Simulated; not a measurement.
**Molecular dynamics of Ti$_{6}$PtAu**

input.yaml

```yaml
accuracy: low
crystal:
  lattice:
    - [0.0, 5.29727, 5.29727]
    - [5.29727, 0.0, 5.29727]
    - [5.29727, 5.29727, 0.0]
  atoms:
    - { symbol: Ti, position: [0.68309053, 0.09000492, 0.8776668] }
    - { symbol: Ti, position: [0.85042637, 0.10558419, 0.45995825] }
    - { symbol: Ti, position: [0.92367743, 0.60836482, 0.11880368] }
    - { symbol: Ti, position: [0.39103321, 0.90472814, 0.13585445] }
    - { symbol: Ti, position: [0.1970745, 0.89507426, 0.55884007] }
    - { symbol: Ti, position: [0.13920467, 0.3542461, 0.90688893] }
    - { symbol: Pt, position: [0.05100521, 0.00434957, 0.01333192] }
    - { symbol: Au, position: [0.23744802, 0.31290273, 0.27560299] }
    - { symbol: Ti, position: [0.13681051, 0.64077556, 0.3895249] }
    - { symbol: Ti, position: [0.44722289, 0.61059612, 0.88810722] }
    - { symbol: Ti, position: [0.39193136, 0.14169571, 0.58276274] }
    - { symbol: Ti, position: [0.94103927, 0.31679705, 0.66126451] }
    - { symbol: Ti, position: [0.66892436, 0.3972467, 0.11174802] }
    - { symbol: Ti, position: [0.65016433, 0.85459784, 0.35689171] }
    - { symbol: Pt, position: [0.51409841, 0.52074085, 0.44405722] }
    - { symbol: Au, position: [0.7809331, 0.72596846, 0.79044256] }
basis:
  ecutwfc: 420.0
kpoints:
  mp_grid: { grid: [2, 2, 2] }
hamiltonian:
  xc: pbe
scf:
  occupations: { method: fermi_dirac, width: 0.17 }
  lower_state_search: "off"
md:
  timestep: 3
  n_steps: 269
  ensemble: nvt_langevin
  temperature: 1600.0
  initial_velocities: maxwell_boltzmann
  seed: 531318
  friction: 0.02
  temperature_schedule:
    - { n_steps: 202, end_temperature: 300.0 }
    - { n_steps: 67, end_temperature: 300.0 }
```

Run as:

```bash
$ dft run input.yaml --threads 2 --pin off --max-ram 5120MiB --backend cpu --events-out ev --progress --plain --runs-dir out
```

It goes on from the last frame of an earlier run, with new velocities.

Output, in part (step lines):

```
md step     0: t =     0.00 fs  T =  1500.0 K (target 1600.0 K)  F+E_penalty+E_count = -81344.37281424 eV  E_kin = 3.102240 eV  (9 SCF iters)
md step     1: t =     3.00 fs  T =  1816.3 K (target 1596.8 K)  F+E_penalty+E_count = -81344.47045053 eV  E_kin = 3.756300 eV  (8 SCF iters)
md step     2: t =     6.00 fs  T =  1783.3 K (target 1590.3 K)  F+E_penalty+E_count = -81344.52574199 eV  E_kin = 3.688194 eV  (8 SCF iters)
md step     3: t =     9.00 fs  T =  1967.8 K (target 1583.9 K)  F+E_penalty+E_count = -81344.50886579 eV  E_kin = 4.069715 eV  (8 SCF iters)
md step     4: t =    12.00 fs  T =  1670.0 K (target 1577.5 K)  F+E_penalty+E_count = -81344.41519436 eV  E_kin = 3.453866 eV  (8 SCF iters)
md step     5: t =    15.00 fs  T =  1655.4 K (target 1571.0 K)  F+E_penalty+E_count = -81344.30165909 eV  E_kin = 3.423589 eV  (7 SCF iters)
md step     6: t =    18.00 fs  T =  1672.4 K (target 1564.6 K)  F+E_penalty+E_count = -81344.16991738 eV  E_kin = 3.458889 eV  (7 SCF iters)
md step     7: t =    21.00 fs  T =  1506.1 K (target 1558.2 K)  F+E_penalty+E_count = -81344.02297006 eV  E_kin = 3.114767 eV  (7 SCF iters)
[... lines left out ...]
md step   268: t =   804.00 fs  T =   274.0 K (target 300.0 K)  F+E_penalty+E_count = -81347.70756351 eV  E_kin = 0.566577 eV  (6 SCF iters)
md step   269: t =   807.00 fs  T =   284.3 K (target 300.0 K)  F+E_penalty+E_count = -81347.69378171 eV  E_kin = 0.587915 eV  (7 SCF iters)
```

The steps, from the saved trajectory:

| time (fs) | T (K) | potential energy less start (eV) |
| --- | --- | --- |
| 0.0 | 1500 | 0.000 |
| 27.0 | 1756 | 0.614 |
| 54.0 | 1876 | 0.381 |
| 81.0 | 2554 | -1.629 |
| 108.0 | 1363 | -0.300 |
| 135.0 | 1071 | 0.009 |
| 162.0 | 1408 | -0.564 |
| 189.0 | 1161 | -0.954 |
| 216.0 | 1306 | -1.192 |
| 243.0 | 1135 | -1.201 |
| 270.0 | 1385 | -0.992 |
| 297.0 | 1211 | -1.288 |
| 324.0 | 1261 | -2.016 |
| 351.0 | 855 | -1.742 |
| 378.0 | 906 | -1.847 |
| 405.0 | 823 | -1.696 |
| 432.0 | 777 | -1.898 |
| 459.0 | 552 | -1.994 |
| 486.0 | 628 | -2.410 |
| 513.0 | 703 | -2.745 |
| 540.0 | 554 | -2.888 |
| 567.0 | 346 | -2.872 |
| 594.0 | 340 | -3.142 |
| 621.0 | 480 | -3.367 |
| 648.0 | 366 | -3.255 |
| 675.0 | 315 | -3.214 |
| 702.0 | 303 | -3.314 |
| 729.0 | 246 | -3.131 |
| 756.0 | 307 | -3.232 |
| 783.0 | 353 | -3.390 |

All steps were run. The schedule's set-point averaged 409 K over the second half and the system 460 K. A run of 0.81 ps of so small a system gives no equilibrium averages. Limits of this set-up: coarse k mesh, low accuracy level.

Mean squared displacements from the first frame to the last, about the centre of mass: Ti 0.15 Å², Pt 0.15 Å², Au 0.14 Å².

Last frame:

```xyz
16
Lattice="0.0000 5.2973 5.2973 5.2973 0.0000 5.2973 5.2973 5.2973 0.0000" Properties=species:S:1:pos:R:3
Ti 5.498 8.312 4.223
Ti 2.781 6.997 5.474
Ti 4.344 5.472 7.986
Ti 5.471 2.945 6.760
Ti 8.153 4.338 5.322
Ti 6.866 5.625 2.716
Pt 0.318 0.217 0.096
Au 2.871 2.985 2.700
Ti 5.439 3.064 4.126
Ti 8.232 6.902 5.351
Ti 4.317 5.730 2.841
Ti 5.553 8.232 6.778
Ti 2.867 4.310 5.510
Ti 6.870 5.716 8.063
Pt 5.367 5.657 5.474
Au 8.219 8.339 8.174
```

The run took 32 min on 2 threads of Intel(R) Xeon(R) Platinum 8375C CPU @ 2.90GHz (Ice Lake), on a shared host, peak memory 1.2 GiB.
